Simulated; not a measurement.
# CH₆ClO₂ScSi: a spread of methods and bases

Aim: run CH₆ClO₂ScSi under a spread of inputs, and see what each costs and gives.

The runs use an electronic-structure code, Gaussian basis; the settings change from run to run.

**1. The relaxed structure**

The structure was relaxed beforehand with PBE0-D4 in a triple-zeta def2 set.

SMILES `C[O][Sc]([Cl])[O][SiH3]`, 12 atoms, charge 0, spin multiplicity 1.

Atoms are counted from 1 here; the program's logs count them from 0.

Bond lengths: C1–O2 1.390 Å, C1–H7 1.096 Å, C1–H8 1.095 Å, C1–H9 1.095 Å, O2–Sc3 1.837 Å, Sc3–Cl4 2.322 Å, Sc3–O5 1.880 Å, O5–Si6 1.632 Å, Si6–H10 1.488 Å, Si6–H11 1.489 Å, Si6–H12 1.489 Å. Angles: O2–C1–H7 111.0°, O2–C1–H8 110.5°, O2–C1–H9 110.5°, H7–C1–H8 108.4°, H7–C1–H9 108.4°, H8–C1–H9 108.0°, C1–O2–Sc3 175.5°, O2–Sc3–Cl4 120.7°, O2–Sc3–O5 118.2°, Cl4–Sc3–O5 121.0°, Sc3–O5–Si6 176.5°, O5–Si6–H10 110.6°, O5–Si6–H11 110.2°, O5–Si6–H12 110.2°, H10–Si6–H11 108.7°, H10–Si6–H12 108.6°, H11–Si6–H12 108.6°.

**2. BLYP/cc-pVDZ**

Set apart from the defaults: multiplicity 3, a point charge of 2.00 e beside it, D3(BJ) with three-body dispersion, the search for lower states set to off.

in.yaml reads:

```yaml
crystal:
  periodic: [false, false, false]
  atoms:
    - {symbol: C, position_ang: [-2.286176, 1.561080, 0.707011]}
    - {symbol: O, position_ang: [-1.488885, 0.424447, 0.768309]}
    - {symbol: Sc, position_ang: [-0.346032, -1.013530, 0.754825]}
    - {symbol: Cl, position_ang: [-0.797833, -2.901190, 2.030005]}
    - {symbol: O, position_ang: [1.194843, -0.915671, -0.318312]}
    - {symbol: Si, position_ang: [2.503787, -0.739699, -1.276687]}
    - {symbol: H, position_ang: [-1.868971, 2.295139, 0.008875]}
    - {symbol: H, position_ang: [-3.297273, 1.303601, 0.373862]}
    - {symbol: H, position_ang: [-2.363982, 2.029319, 1.694089]}
    - {symbol: H, position_ang: [3.344624, -1.966433, -1.243101]}
    - {symbol: H, position_ang: [3.324953, 0.413751, -0.816590]}
    - {symbol: H, position_ang: [2.080934, -0.490824, -2.682286]}
basis:
  gaussian: {orbitals: cc-pVDZ, point_charges: [{charge: 2.00, position_ang: [8.233, 0.391, -0.781]}]}
magnetization: {spin_polarized: true, initial_magnetization: 2}
hamiltonian: {xc: {name: BLYP}, dispersion: d3bjatm}
scf: {lower_state_search: off}
```

Run with:

```bash
$ dft run in.yaml --threads 2 --pin off --events-out ev --progress --plain --max-ram 32768MiB --backend cpu
```

What it wrote:

```text
Functional definition: BLYP
  name "BLYP"
  cite "Becke, Phys. Rev. A 38, 3098 (1988) doi:10.1103/PhysRevA.38.3098"
  cite "Lee, Yang & Parr, Phys. Rev. B 37, 785 (1988) doi:10.1103/PhysRevB.37.785"
  parameter beta = 0.0042
  parameter a = 0.04918
  parameter b = 0.132
  parameter c = 0.2533
  parameter d = 0.349
  exchange = b88_x(beta = beta)
  correlation = lyp_c(a = a, b = b, c = c, d = d)
these checks for a lower state are left out or cut short: stability, starts, cluster_reference, orbital_swaps, neighbouring_geometries, increment
1737 factors; their error is unknown
mean field evaluation 1: about -46309.9408 eV, gradient 6.7e1 eV
mean field evaluation 2: about -45990.4395 eV, gradient 2.1e2 eV
mean field evaluation 4: about -46309.4637 eV, gradient 6.2e1 eV
mean field evaluation 8: about -46331.3601 eV, gradient 6.4e0 eV
mean field evaluation 16: about -46331.5171 eV, gradient 1.3e-2 eV
mean field -46331.51710889 eV, -1702.6518491213 hartree, gradient 4.6e-6 eV, S^2 2.002750; 0 other end points of the search recorded, 0 dependent functions left out
reference -46331.51760763 eV, -1702.6518674499 hartree; 41, 39 occupied and 110, 112 virtual orbitals, 1737 factors
Total energy: -46332.05666607 eV, -1702.6716774822 hartree
Checks for a lower state left out: stability, starts, cluster_reference, orbital_swaps, neighbouring_geometries, increment
```

Run time: 7.5 s. Hardware: 2 threads of AMD EPYC 7R13, shared host.

⟨S²⟩ 2.003.

**3. SPW92/STO-3G**

Options: the search for lower states set to off.

in.yaml, as its differences from that of step 2:

```diff
@@ -16,5 +16,5 @@
 basis:
-  gaussian: {orbitals: cc-pVDZ, point_charges: [{charge: 2.00, position_ang: [8.233, 0.391, -0.781]}]}
-magnetization: {spin_polarized: true, initial_magnetization: 2}
-hamiltonian: {xc: {name: BLYP}, dispersion: d3bjatm}
+  gaussian: {orbitals: STO-3G}
+hamiltonian: {xc: {name: SPW92}}
 scf: {lower_state_search: off}
+output: {forces: true}
```

Launched as before.

What it wrote:

```text
Functional definition: SPW92
  name "SPW92"
  cite "Dirac, Proc. Camb. Phil. Soc. 26, 376 (1930) doi:10.1017/S0305004100016108"
  cite "Slater, Phys. Rev. 81, 385 (1951) doi:10.1103/PhysRev.81.385"
  cite "Perdew & Wang, Phys. Rev. B 45, 13244 (1992) doi:10.1103/PhysRevB.45.13244"
  exchange = slater_x
  correlation = pw_c
these checks for a lower state are left out or cut short: stability, starts, cluster_reference, orbital_swaps, neighbouring_geometries, increment
723 factors; integrals over basis functions are off by at most 1.3e-4 eV
mean field evaluation 1: about -45659.9455 eV, gradient 2.1e1 eV
mean field evaluation 2: about -45659.7553 eV, gradient 2.3e1 eV
mean field evaluation 4: about -45661.4114 eV, gradient 1.5e0 eV
mean field evaluation 8: about -45661.3141 eV, gradient 1.2e-1 eV
mean field -45661.31414496 eV, -1678.0223444768 hartree, gradient 8.0e-6 eV, S^2 0.000000; 0 other end points of the search recorded, 0 dependent functions left out
the calculation of the forces begins
reference -45661.31418553 eV, -1678.0223459679 hartree; 40, 40 occupied and 17, 17 virtual orbitals, 723 factors
Total energy: -45661.31418553 eV, -1678.0223459679 hartree
Atom 0 at    -2.286176     1.561080     0.707011 Å, force    -0.772044     0.994444     0.000159 eV/Å
Atom 1 at    -1.488885     0.424447     0.768309 Å, force     0.723016    -1.089530     0.084668 eV/Å
Atom 2 at    -0.346032    -1.013530     0.754825 Å, force     0.947518    -0.727409    -0.251884 eV/Å
Atom 3 at    -0.797833    -2.901190     2.030005 Å, force     0.059210     0.216314    -0.150887 eV/Å
Atom 4 at     1.194843    -0.915671    -0.318312 Å, force    -2.275443    -0.357537     1.694464 eV/Å
Atom 5 at     2.503787    -0.739699    -1.276687 Å, force     2.647972     0.382243    -1.952246 eV/Å
Atom 6 at    -1.868971     2.295139     0.008875 Å, force     0.196927     0.484144    -0.406111 eV/Å
Atom 7 at    -3.297273     1.303601     0.373862 Å, force    -0.647682    -0.092177    -0.213750 eV/Å
Atom 8 at    -2.363982     2.029319     1.694089 Å, force    -0.081324     0.346520     0.586350 eV/Å
Atom 9 at     3.344624    -1.966433    -1.243101 Å, force    -0.482583     0.600798     0.031532 eV/Å
Atom 10 at     3.324953     0.413751    -0.816590 Å, force    -0.480253    -0.613850    -0.194645 eV/Å
Atom 11 at     2.080934    -0.490824    -2.682286 Å, force     0.164687    -0.143960     0.772350 eV/Å
Dipole moment:     0.100084     0.637087    -0.394970 e Å
Checks for a lower state left out: stability, starts, cluster_reference, orbital_swaps, neighbouring_geometries, increment
```

Run time: 2.3 s. Hardware: 2 threads of AMD EPYC 7R13, shared host.

Largest force 3.312 eV/Å, dipole 3.63 D.

**4. BLYP/def2-SVPD**

Options: unrestricted orbitals.

in.yaml, as its differences from that of step 3:

```diff
@@ -16,5 +16,4 @@
 basis:
-  gaussian: {orbitals: STO-3G}
-hamiltonian: {xc: {name: SPW92}}
-scf: {lower_state_search: off}
-output: {forces: true}
+  gaussian: {orbitals: def2-SVPD}
+magnetization: {spin_polarized: true, initial_magnetization: 0}
+hamiltonian: {xc: {name: BLYP}}
```

The command is unchanged.

What it wrote:

```text
Functional definition: BLYP
  name "BLYP"
  cite "Becke, Phys. Rev. A 38, 3098 (1988) doi:10.1103/PhysRevA.38.3098"
  cite "Lee, Yang & Parr, Phys. Rev. B 37, 785 (1988) doi:10.1103/PhysRevB.37.785"
  parameter beta = 0.0042
  parameter a = 0.04918
  parameter b = 0.132
  parameter c = 0.2533
  parameter d = 0.349
  exchange = b88_x(beta = beta)
  correlation = lyp_c(a = a, b = b, c = c, d = d)
1816 factors; their error is unknown
mean field evaluation 1: about -46303.1661 eV, gradient 7.0e1 eV
mean field evaluation 2: about -45859.1440 eV, gradient 3.1e2 eV
mean field evaluation 4: about -46316.7886 eV, gradient 3.3e1 eV
mean field evaluation 8: about -46322.4257 eV, gradient 3.0e-1 eV
mean field evaluation 16: about -46322.3720 eV, gradient 1.5e-3 eV
mean field -46322.37202528 eV, -1702.3157734977 hartree, gradient 9.7e-6 eV, S^2 0.000000; 0 other end points of the search recorded, 0 dependent functions left out
reference -46322.37248756 eV, -1702.3157904862 hartree; 40, 40 occupied and 159, 159 virtual orbitals, 1816 factors
Total energy: -46322.37248756 eV, -1702.3157904862 hartree
```

It took 18 s on 2 threads of AMD EPYC 7R13, shared host.

⟨S²⟩ 0.000.

**5. r2SCAN50/def2-mTZVPP**

Options: charge -1, multiplicity 2, a point charge of 0.50 e beside it, D3(BJ) dispersion, the search for lower states set to light.

in.yaml, as its differences from that of step 4:

```diff
@@ -16,4 +16,7 @@
 basis:
-  gaussian: {orbitals: def2-SVPD}
-magnetization: {spin_polarized: true, initial_magnetization: 0}
-hamiltonian: {xc: {name: BLYP}}
+  gaussian: {orbitals: def2-mTZVPP, point_charges: [{charge: 0.50, position_ang: [7.097, 0.623, -0.698]}]}
+total_charge: -1
+magnetization: {spin_polarized: true, initial_magnetization: 1}
+hamiltonian: {xc: {name: r2SCAN50}, dispersion: d3bj}
+scf: {lower_state_search: light}
+output: {forces: true}
```

Same command.

What it wrote:

```text
Warning: the engine holds no damping parameters fitted to this dispersion correction and functional, so the run takes those fitted to r2scan50 beside the three-body term, which d3bj leaves out (hamiltonian.dispersion, under Limitations)
Functional definition: r2SCAN50
  name "r2SCAN50"
  cite "Bursch, Neugebauer, Ehlert & Grimme, J. Chem. Phys. 156, 134105 (2022) doi:10.1063/5.0086040"
  cite "Furness, Kaplan, Ning, Perdew & Sun, J. Phys. Chem. Lett. 11, 8208 (2020) doi:10.1021/acs.jpclett.0c02405"
  cite "Furness, Kaplan, Ning, Perdew & Sun, J. Phys. Chem. Lett. 11, 9248 (2020) doi:10.1021/acs.jpclett.0c03077"
  parent r2scan
  parameter a = 0.5
  parameter k0 = 0.174
  parameter k1 = 0.065
  parameter a1 = 4.9479
  exchange = (1 - a)*r2scan_x(k0 = k0, k1 = k1, a1 = a1) + a*exact_x
  correlation = r2scan_c
1833 factors; integrals over basis functions are off by at most 1.4e-3 eV
mean field evaluation 1: about -46327.0741 eV, gradient 3.5e1 eV
mean field evaluation 2: about -46321.4299 eV, gradient 5.5e1 eV
mean field evaluation 4: about -46332.0357 eV, gradient 2.7e0 eV
mean field evaluation 8: about -46332.1230 eV, gradient 3.3e-1 eV
mean field evaluation 16: about -46332.1251 eV, gradient 1.2e-3 eV
mean field -46332.12514974 eV, -1702.6741942106 hartree, gradient 7.4e-6 eV, S^2 0.751914; 2 other end points of the search recorded, 0 dependent functions left out
the calculation of the forces begins
reference -46332.12516973 eV, -1702.6741949450 hartree; 41, 40 occupied and 143, 144 virtual orbitals, 1833 factors
Total energy: -46332.22771430 eV, -1702.6779633886 hartree
Atom 0 at    -2.286176     1.561080     0.707011 Å, force     0.657408    -1.020773     0.092554 eV/Å
Atom 1 at    -1.488885     0.424447     0.768309 Å, force    -1.660597     2.276329    -0.078347 eV/Å
Atom 2 at    -0.346032    -1.013530     0.754825 Å, force    -0.298953    -0.507438     0.496547 eV/Å
Atom 3 at    -0.797833    -2.901190     2.030005 Å, force    -0.184061    -0.939148     0.612512 eV/Å
Atom 4 at     1.194843    -0.915671    -0.318312 Å, force     3.134596     0.299913    -2.145591 eV/Å
Atom 5 at     2.503787    -0.739699    -1.276687 Å, force    -2.208335    -0.345623     1.296647 eV/Å
Atom 6 at    -1.868971     2.295139     0.008875 Å, force    -0.135488    -0.046197     0.116959 eV/Å
Atom 7 at    -3.297273     1.303601     0.373862 Å, force     0.123816     0.142565     0.036504 eV/Å
Atom 8 at    -2.363982     2.029319     1.694089 Å, force    -0.037141     0.019253    -0.181299 eV/Å
Atom 9 at     3.344624    -1.966433    -1.243101 Å, force     0.188377     0.178133    -0.126200 eV/Å
Atom 10 at     3.324953     0.413751    -0.816590 Å, force     0.246552    -0.044079    -0.176742 eV/Å
Atom 11 at     2.080934    -0.490824    -2.682286 Å, force     0.321838     0.022401     0.041875 eV/Å
Dipole moment:    -0.019377     0.570257    -0.401116 e Å
```

Wall time 75 s (2 threads of AMD EPYC 7R13, shared host); peak memory 0.96 GiB.

Largest force 3.810 eV/Å, ⟨S²⟩ 0.752.

**6. CCSD/def2-SVPD**

Set apart from the defaults: a grid of angular degree 11, the search for lower states set to light.

in.yaml, as its differences from that of step 5:

```diff
@@ -16,7 +16,5 @@
 basis:
-  gaussian: {orbitals: def2-mTZVPP, point_charges: [{charge: 0.50, position_ang: [7.097, 0.623, -0.698]}]}
-total_charge: -1
-magnetization: {spin_polarized: true, initial_magnetization: 1}
-hamiltonian: {xc: {name: r2SCAN50}, dispersion: d3bj}
+  gaussian: {orbitals: def2-SVPD, final_grid: {core_spheres: 5, valence_spheres: 4, degree: 11}}
+hamiltonian: {xc: {name: HF}}
+correlation: {method: ccsd}
 scf: {lower_state_search: light}
-output: {forces: true}
```

Run with:

```bash
$ dft run in.yaml --threads 2 --pin off --events-out ev --progress --plain --max-ram 32768MiB --backend cuda --devices 0, --max-vram 18GiB
```

What it wrote:

```text
Functional definition: HF
  name "HF"
  cite "Fock, Z. Phys. 61, 126 (1930) doi:10.1007/BF01340294"
  parent pbe
  exchange = exact_x
  correlation = 0
1963 factors; integrals over basis functions are off by at most 1.1e-3 eV
mean field evaluation 1: about -46227.3347 eV, gradient 5.9e1 eV
mean field evaluation 2: about -46227.5263 eV, gradient 5.9e1 eV
mean field evaluation 4: about -46234.7245 eV, gradient 3.9e0 eV
mean field evaluation 8: about -46234.8124 eV, gradient 2.5e-1 eV
mean field evaluation 16: about -46234.8127 eV, gradient 3.0e-6 eV
mean field -46234.81273452 eV, -1699.0980289120 hartree, gradient 3.0e-6 eV, S^2 0.000000; 0 other end points of the search recorded, 0 dependent functions left out
18 core orbitals not correlated: weight in the atoms' cores, before any rotation towards them, 1.000 or more for the frozen orbitals, at most 0.000 for the correlated occupied ones
reference -46234.81273452 eV, -1699.0980289120 hartree; 22, 22 occupied and 159, 159 virtual orbitals, 1963 factors
second order -27.74723636 eV of doubles, -0.00000000 eV of singles
cycle   1  -28.41242547 eV  change   -6.7e-1 eV  update   1.5e-1
cycle   2  -29.13185759 eV  change   -7.2e-1 eV  update   5.7e-2
cycle   3  -29.37911041 eV  change   -2.5e-1 eV  update   3.0e-2
cycle   4  -29.38482962 eV  change   -5.7e-3 eV  update   7.9e-3
cycle   5  -29.37409270 eV  change    1.1e-2 eV  update   3.7e-3
cycle   6  -29.37478786 eV  change   -7.0e-4 eV  update   1.1e-3
cycle   7  -29.37476423 eV  change    2.4e-5 eV  update   4.3e-4
cycle   8  -29.37454544 eV  change    2.2e-4 eV  update   1.4e-4
cycle   9  -29.37456814 eV  change   -2.3e-5 eV  update   5.9e-5
cycle  10  -29.37460179 eV  change   -3.4e-5 eV  update   2.0e-5
Total energy: -46264.18733631 eV, -1700.1775256170 hartree
```

It took 18 s on 1 × H100 (card shared with other runs) with 2 threads of AMD EPYC 7R13, shared host.

T1 0.015.

**7. B2GP-PLYP/def2-mTZVP**

Options: charge +1, multiplicity 2, coordinates scaled by 1.25, a grid of angular degree 47, relativity set to none.

in.yaml reads:

```yaml
crystal:
  periodic: [false, false, false]
  atoms:
    - {symbol: C, position_ang: [-2.857719, 1.951349, 0.883764]}
    - {symbol: O, position_ang: [-1.861106, 0.530559, 0.960386]}
    - {symbol: Sc, position_ang: [-0.432540, -1.266913, 0.943532]}
    - {symbol: Cl, position_ang: [-0.997292, -3.626488, 2.537507]}
    - {symbol: O, position_ang: [1.493554, -1.144589, -0.397890]}
    - {symbol: Si, position_ang: [3.129734, -0.924624, -1.595859]}
    - {symbol: H, position_ang: [-2.336213, 2.868924, 0.011094]}
    - {symbol: H, position_ang: [-4.121592, 1.629502, 0.467327]}
    - {symbol: H, position_ang: [-2.954977, 2.536649, 2.117611]}
    - {symbol: H, position_ang: [4.180780, -2.458042, -1.553876]}
    - {symbol: H, position_ang: [4.156191, 0.517189, -1.020737]}
    - {symbol: H, position_ang: [2.601168, -0.613530, -3.352858]}
basis:
  gaussian: {orbitals: def2-mTZVP, final_grid: {core_spheres: 20, valence_spheres: 16, degree: 47}}
total_charge: 1
magnetization: {spin_polarized: true, initial_magnetization: 1}
hamiltonian: {xc: {name: B2GP-PLYP}, pseudopotentials: {relativity: none}}
output: {forces: true}
```

Run with:

```bash
$ dft run in.yaml --threads 2 --pin off --events-out ev --progress --plain --max-ram 32768MiB --backend cpu
```

What it wrote:

```text
Functional definition: B2GP-PLYP
  name "B2GP-PLYP"
  cite "Karton, Tarnopolsky, Lamère, Schatz & Martin, J. Phys. Chem. A 112, 12868 (2008) doi:10.1021/jp801805p"
  cite "Becke, Phys. Rev. A 38, 3098 (1988) doi:10.1103/PhysRevA.38.3098"
  cite "Lee, Yang & Parr, Phys. Rev. B 37, 785 (1988) doi:10.1103/PhysRevB.37.785"
  parameter a = 0.65
  parameter c = 0.36
  exchange = (1 - a)*b88_x + a*exact_x
  correlation = (1 - c)*lyp_c + c*(mp2_os + mp2_ss)
1625 factors; integrals over basis functions are off by at most 9.4e-4 eV
mean field evaluation 1: about -46256.9662 eV, gradient 7.3e1 eV
mean field evaluation 2: about -46257.0144 eV, gradient 7.3e1 eV
mean field evaluation 4: about -46263.6114 eV, gradient 6.4e1 eV
mean field evaluation 8: about -46281.7588 eV, gradient 8.0e0 eV
mean field evaluation 16: about -46282.3515 eV, gradient 2.0e-1 eV
mean field evaluation 32: about -46282.3542 eV, gradient 2.6e-3 eV
mean field evaluation 64: about -46282.3540 eV, gradient 2.0e-1 eV
mean field evaluation 96: about -46282.7627 eV, gradient 5.0e-5 eV
mean field evaluation 128: about -46281.8313 eV, gradient 3.4e0 eV
mean field evaluation 160: about -46248.1578 eV, gradient 7.3e1 eV
mean field evaluation 192: about -46280.2969 eV, gradient 5.6e0 eV
mean field evaluation 224: about -46282.7523 eV, gradient 5.5e-1 eV
mean field evaluation 256: about -46282.7565 eV, gradient 7.9e-1 eV
mean field -46282.76265550 eV, -1700.8601560062 hartree, gradient 2.5e-6 eV, S^2 1.594933; 15 other end points of the search recorded, 0 dependent functions left out
18 core orbitals not correlated: weight in the atoms' cores, before any rotation towards them, 1.000 or more for the frozen orbitals, at most 0.000 for the correlated occupied ones
reference -46282.76285724 eV, -1700.8601634201 hartree; 22, 21 occupied and 122, 123 virtual orbitals, 1625 factors
second order -29.53172581 eV of doubles, -0.00000000 eV of singles
the calculation of the forces begins
Total energy: -46293.39427853 eV, -1701.2508609463 hartree
Atom 0 at    -2.857719     1.951349     0.883764 Å, force    -0.944655     1.647764    -0.257921 eV/Å
Atom 1 at    -1.861106     0.530559     0.960386 Å, force    -1.054945     1.577730    -0.111860 eV/Å
Atom 2 at    -0.432540    -1.266913     0.943532 Å, force    -0.406972    -0.136970     0.336962 eV/Å
Atom 3 at    -0.997292    -3.626488     2.537507 Å, force     0.625511     2.570117    -1.742888 eV/Å
Atom 4 at     1.493554    -1.144589    -0.397890 Å, force     0.717423     0.272149    -0.608048 eV/Å
Atom 5 at     3.129734    -0.924624    -1.595859 Å, force     1.109114    -0.069127    -0.715305 eV/Å
Atom 6 at    -2.336213     2.868924     0.011094 Å, force    -1.457533    -3.534631     2.976982 eV/Å
Atom 7 at    -4.121592     1.629502     0.467327 Å, force     4.528574     0.546793     1.463758 eV/Å
Atom 8 at    -2.954977     2.536649     2.117611 Å, force     0.636972    -2.481086    -4.041914 eV/Å
Atom 9 at     4.180780    -2.458042    -1.553876 Å, force    -2.173979     2.717699     0.134607 eV/Å
Atom 10 at     4.156191     0.517189    -1.020737 Å, force    -2.154842    -2.546988    -0.762463 eV/Å
Atom 11 at     2.601168    -0.613530    -3.352858 Å, force     0.575332    -0.563451     3.328090 eV/Å
Dipole moment:     0.233600     1.974514    -1.172668 e Å
```

Run time: 7.2 min. Hardware: 2 threads of AMD EPYC 7R13, shared host; peak memory 1.2 GiB.

Largest force 4.846 eV/Å, ⟨S²⟩ 1.595. The spin excess of 0.84 shows a contaminated determinant.

[end of part 1 of 2]
